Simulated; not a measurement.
# LuPd3: response to strain

LuPd3 is deformed so: equal xx and yy strain of +2 %. What stress and forces result, by LAPW, PAW and all-electron datasets made for the crystal?

Program: an electronic-structure code. Level of theory: DFT LDA, scalar-relativistic. These are calculated values, not measurements.

### 1 Starting point

The structure is cubic, space group Pm-3m (No. 221). Conventional cell: a = 4.029 Å, b = 4.029 Å, c = 4.029 Å, α = 90.00°, β = 90.00°, γ = 90.00°. Lu (site symmetry m-3m) has 12 Pd at 2.85 Å in its first shell of neighbours. Around Pd (site symmetry 4/mmm) lie 4 Lu at 2.85 Å and 8 Pd at 2.85 Å.

Coordinates:

```xyz
4
Lattice="4.0290 0.0000 0.0000 0.0000 4.0290 0.0000 0.0000 0.0000 4.0290" Properties=species:S:1:pos:R:3 pbc="T T T"
Lu    0.0000    0.0000    0.0000
Pd    0.0000    2.0145    2.0145
Pd    2.0145    0.0000    2.0145
Pd    2.0145    2.0145    0.0000
```

Atoms are numbered in the order of the input: Lu1, Pd2, Pd3, Pd4.

### 2 The deformed structure

Space group Pm-3m before, P4/mmm after.

### 3 All-electron LAPW

The input, input.yaml:

```yaml
crystal:
  lattice:
    - [4.10958, 0.0, 0.0]
    - [0.0, 4.10958, 0.0]
    - [0.0, 0.0, 4.029]
  atoms:
    - { symbol: Lu, position: [0.0, 0.0, 0.0] }
    - { symbol: Pd, position: [0.0, 0.5, 0.5] }
    - { symbol: Pd, position: [0.5, 0.0, 0.5] }
    - { symbol: Pd, position: [0.5, 0.5, 0.0] }
kpoints:
  mp_grid: { grid: [10, 10, 10] }
  band_path:
    path:
      - [0.0, 0.0, 0.0]
      - [0.0, 0.5, 0.0]
      - [0.5, 0.5, 0.0]
      - [0.0, 0.0, 0.0]
      - [0.0, 0.0, 0.5]
      - [0.0, 0.5, 0.5]
      - [0.5, 0.5, 0.5]
      - [0.0, 0.0, 0.5]
      - [0.0, 0.5, 0.0]
    npoints: 5
scf:
  occupations: { method: fermi_dirac, width: 0.05 }
hamiltonian:
  xc: lda
  pseudopotentials: { kind: all_electron, lapw: { basis_error: 0.001 } }
output:
  forces: true
  stress: true
  eigenvalues: true
```

Started as:

```bash
> dft run input.yaml --threads 1 --pin off --max-ram 4096MiB --backend cpu --events-out ev --progress --plain --runs-dir out
```

Output, cut to the lines that bear on the results:

```text
LAPW: plane waves up to 8.189 Å⁻¹, error target 1.0e-3 eV per atom; small_component_spin mean_spin; Pd in spheres of 1.402 Å, 28 of its electrons in bands, Dirac shells []; Lu in spheres of 1.476 Å, 41 of its electrons in bands, Dirac shells []
[...]
Pseudopotentials: kind: all_electron
Pseudopotential: Lu, LAPW, valence charge 41, Koelling and Harmon's equation, gaussian nucleus
Pseudopotential: Pd, LAPW, valence charge 28, Koelling and Harmon's equation, gaussian nucleus
Functional definition: SPW92
[...]
Crystal: 4 atoms, lattice volume = 68.044 Å³
Basis set: ecut = 255.52413405985726 eV, 619 PW (Γ), exchange–correlation at level 2
Bands: 75, of which v1, the nominal top of the filled ones, is band 63 counted from 1 (62 counted from 0)
Symmetry: 16 space group operations
Space group: P4/mmm (ITA 123), of the structure as read, at distance tolerance 4.1e-5 Å
k-points: 126 of 1000
[...]
SCF iter   1: F=—  HF=-807549.554233 eV  |F-HF|=—  |Δ(HF+E_count)|=         —  Δρ=8.44e-2  dr2=8.72e0  ethr=6.97e-3  ⟨swp⟩=2.0  Hψ=55822  notcnv=0
[...]
the basis was enlarged: its passes take 488.7 KiB over the memory plan, 1 of 1 planned eigensolver slots
[...]
SCF iter  13: F=-807542.964433 eV  HF=-807542.964433 eV  |F-HF|=4.24e-8  |Δ(HF+E_count)|=   1.63e-7  Δρ=3.69e-6  dr2=1.05e-8  ethr=5.56e-11  ⟨swp⟩=2.0  Hψ=27587  notcnv=0
[...]
NSCF: frozen V_eff on 41 k-points
SCF converged after 13 iterations
Free energy (F): -807542.964433 eV
[...]
E sigma→0 (E₀):  -807542.956335 eV
Entropy (-TS):   -0.016197 eV (-4.049 meV/atom)
Fermi energy:    19.852979 eV
[...]
--- Forces (eV/Å), atoms counted from 1 ---
  atom   1  Lu    -0.00000000     0.00000000     0.00000000
  atom   2  Pd    -0.00000000    -0.00000000     0.00000000
  atom   3  Pd    -0.00000000    -0.00000000    -0.00000000
  atom   4  Pd    -0.00000000    -0.00000000    -0.00000000
[...]
--- Stress (GPa, compression-positive) ---
      -11.932468      -0.000000      -0.000000
       -0.000000     -11.932468      -0.000000
       -0.000000      -0.000000     -10.635618
  P = ⅓ Tr σ = -11.5002 GPa (-115.002 kbar)
--- Band table (eV; the first three rows and the last of 126) ---
[...]
```

Wall time 2.7 min (1 thread of Intel Xeon Platinum 8488C (Sapphire Rapids), shared host); peak memory 1.4 GiB.

Read from it: pressure -11.50 GPa; no gap.

### 4 PAW on the default files

The input, input.yaml:

```yaml
crystal:
  lattice:
    - [4.10958, 0.0, 0.0]
    - [0.0, 4.10958, 0.0]
    - [0.0, 0.0, 4.029]
  atoms:
    - { symbol: Lu, position: [0.0, 0.0, 0.0] }
    - { symbol: Pd, position: [0.0, 0.5, 0.5] }
    - { symbol: Pd, position: [0.5, 0.0, 0.5] }
    - { symbol: Pd, position: [0.5, 0.5, 0.0] }
kpoints:
  mp_grid: { grid: [10, 10, 10] }
scf:
  occupations: { method: fermi_dirac, width: 0.05 }
hamiltonian:
  xc: lda
  pseudopotentials: { kind: paw }
output:
  forces: true
  stress: true
  eigenvalues: true
  efg: { contact_densities: true }
```

Started as:

```bash
> dft run input.yaml --threads 1 --pin off --max-ram 4096MiB --backend cpu --events-out ev --progress --plain --runs-dir out
```

Output, cut to the lines that bear on the results:

```text
Pd, Lu: output.efg is read without spin–orbit coupling, which moves field gradients at and beside such atoms by some per cent and up to a factor of two; PAW files take it under magnetization.noncollinear and magnetization.spin_orbit
[...]
Pseudopotentials: kind: paw
Pseudopotential: Lu, paw, valence charge 25, recommended cutoff 420 eV (normal)
Pseudopotential: Pd, paw, valence charge 18, recommended cutoff 420 eV (normal)
Functional definition: SPW92
[...]
Crystal: 4 atoms, lattice volume = 68.044 Å³
Basis set: ecut = 420 eV, 1341 PW (Γ)
Bands: 48, of which v1, the nominal top of the filled ones, is band 40 counted from 1 (39 counted from 0)
Symmetry: 16 space group operations
Space group: P4/mmm (ITA 123), of the structure as read, at distance tolerance 4.1e-5 Å
k-points: 126 of 1000
[...]
--- Stress (GPa, compression-positive) ---
      -11.922844      -0.000000      -0.000000
       -0.000000     -11.922844      -0.000000
       -0.000000      -0.000000     -10.623721
  P = ⅓ Tr σ = -11.4898 GPa (-114.898 kbar)
--- PAW observables at the nuclei: V_zz in 10²¹ V/m², potentials from the cell's mean, atoms counted from 1 ---
  atom   1  Lu V_zz =    +0.175019   η = 0.0000   by run symmetry: allowed
            electrostatic potential = -13875.537361 V   contact ρ = 6938673.727057 e/Å³
  atom   2  Pd V_zz =    -7.123112   η = 0.0539   by run symmetry: allowed
            electrostatic potential = -7254.482272 V   contact ρ = 862104.293330 e/Å³
  atom   3  Pd V_zz =    -7.123112   η = 0.0539   by run symmetry: allowed
            electrostatic potential = -7254.482272 V   contact ρ = 862104.293330 e/Å³
  atom   4  Pd V_zz =    -6.433601   η = 0.0000   by run symmetry: allowed
            electrostatic potential = -7254.503972 V   contact ρ = 862103.786849 e/Å³
--- Band table (eV; the first three rows and the last of 126) ---
[...]
```

Wall time 17 s (1 thread of Intel Xeon Platinum 8488C (Sapphire Rapids), shared host); peak memory 0.66 GiB.

Result: pressure -11.49 GPa; no gap; Vzz Lu1 0.18 (η = 0.00), Pd2 -7.12 (η = 0.05), Pd4 -6.43 (η = 0.00) (10²¹ V/m²).

### 5 Datasets made for this crystal

Edit input.yaml of step 4 so:

```diff
@@ -16,3 +16,3 @@
   xc: lda
-  pseudopotentials: { kind: paw }
+  pseudopotentials: { kind: all_electron, datasets: crystal }
 output:
```

Started as:

```bash
> dft run input.yaml --threads 1 --pin off --max-ram 4096MiB --backend cpu --events-out ev --progress --plain --runs-dir out
```

Output, cut to the lines that bear on the results:

```text
[...]
Pd, Lu: output.efg is read without spin–orbit coupling, which moves field gradients at and beside such atoms by some per cent and up to a factor of two; PAW files take it under magnetization.noncollinear and magnetization.spin_orbit
[...]
Pseudopotentials: kind: all_electron
Pseudopotential: Lu, paw, valence charge 25, recommended cutoff 340 eV (normal), Koelling and Harmon's equation, gaussian nucleus
Pseudopotential: Pd, paw, valence charge 18, recommended cutoff 340 eV (normal), Koelling and Harmon's equation, gaussian nucleus
Functional definition: SPW92
[...]
Crystal: 4 atoms, lattice volume = 68.044 Å³
Basis set: ecut = 340 eV, 973 PW (Γ)
Bands: 48, of which v1, the nominal top of the filled ones, is band 40 counted from 1 (39 counted from 0)
Symmetry: 16 space group operations
Space group: P4/mmm (ITA 123), of the structure as read, at distance tolerance 4.1e-5 Å
[...]
--- Stress (GPa, compression-positive) ---
      -11.931126      -0.000000      -0.000000
       -0.000000     -11.931126      -0.000000
       -0.000000      -0.000000     -10.633660
  P = ⅓ Tr σ = -11.4986 GPa (-114.986 kbar)
--- PAW observables at the nuclei: V_zz in 10²¹ V/m², potentials from the cell's mean, atoms counted from 1 ---
  atom   1  Lu V_zz =    +0.152535   η = 0.0000   by run symmetry: allowed
            electrostatic potential = -13869.697738 V   contact ρ = 6935423.758488 e/Å³
  atom   2  Pd V_zz =    -7.041920   η = 0.0540   by run symmetry: allowed
            electrostatic potential = -7250.451352 V   contact ρ = 862095.109022 e/Å³
  atom   3  Pd V_zz =    -7.041920   η = 0.0540   by run symmetry: allowed
            electrostatic potential = -7250.451352 V   contact ρ = 862095.109019 e/Å³
  atom   4  Pd V_zz =    -6.351256   η = 0.0000   by run symmetry: allowed
            electrostatic potential = -7250.474157 V   contact ρ = 862094.581592 e/Å³
--- Band table (eV; the first three rows and the last of 126) ---
[...]
```

It took 77 s on 1 thread of Intel Xeon Platinum 8488C (Sapphire Rapids), shared host; peak memory 1.4 GiB.

Read from it: pressure -11.50 GPa; no gap; Vzz Lu1 0.15 (η = 0.00), Pd2 -7.04 (η = 0.05), Pd4 -6.35 (η = 0.00) (10²¹ V/m²).

### 6 Side by side

Stress (GPa, compression positive):

```tsv
method	xx	yy	zz	yz	xz	xy
LAPW	-11.93	-11.93	-10.64	0.00	0.00	0.00
PAW	-11.92	-11.92	-10.62	0.00	0.00	0.00
crystal datasets	-11.93	-11.93	-10.63	0.00	0.00	0.00
```

| method | pressure (GPa) | Vzz Lu1 (10²¹ V/m²) | Vzz Pd2 (10²¹ V/m²) | Vzz Pd4 (10²¹ V/m²) | SCF cycles, by the record's count |
| --- | --- | --- | --- | --- | --- |
| LAPW | -11.50 | – | – | – | 13 |
| PAW | -11.49 | 0.18 | -7.12 | -6.43 | 8 |
| crystal datasets | -11.50 | 0.15 | -7.04 | -6.35 | 15 |

### 7 What came out

```
                                 quantity                                                 value
                                 pressure  LAPW -11.50, PAW -11.49, crystal datasets -11.50 GPa
largest shear or deviatoric stress (LAPW)                                              0.86 GPa
```

The largest part of the stress beyond the pressure is 0.86 GPa in size, in the zz component; the atoms are carried along and not relaxed. No run of the undeformed cell stands beside it, so pressure and stress hold what the given cell had before the change, as far as its symmetry allows. PAW: stress within 0.02 GPa of LAPW. Crystal datasets: stress within 0.01 GPa of LAPW. Spin-orbit coupling is left out, though the cell holds Lu; in elements this heavy it can shift bands and gaps by tenths of an eV.
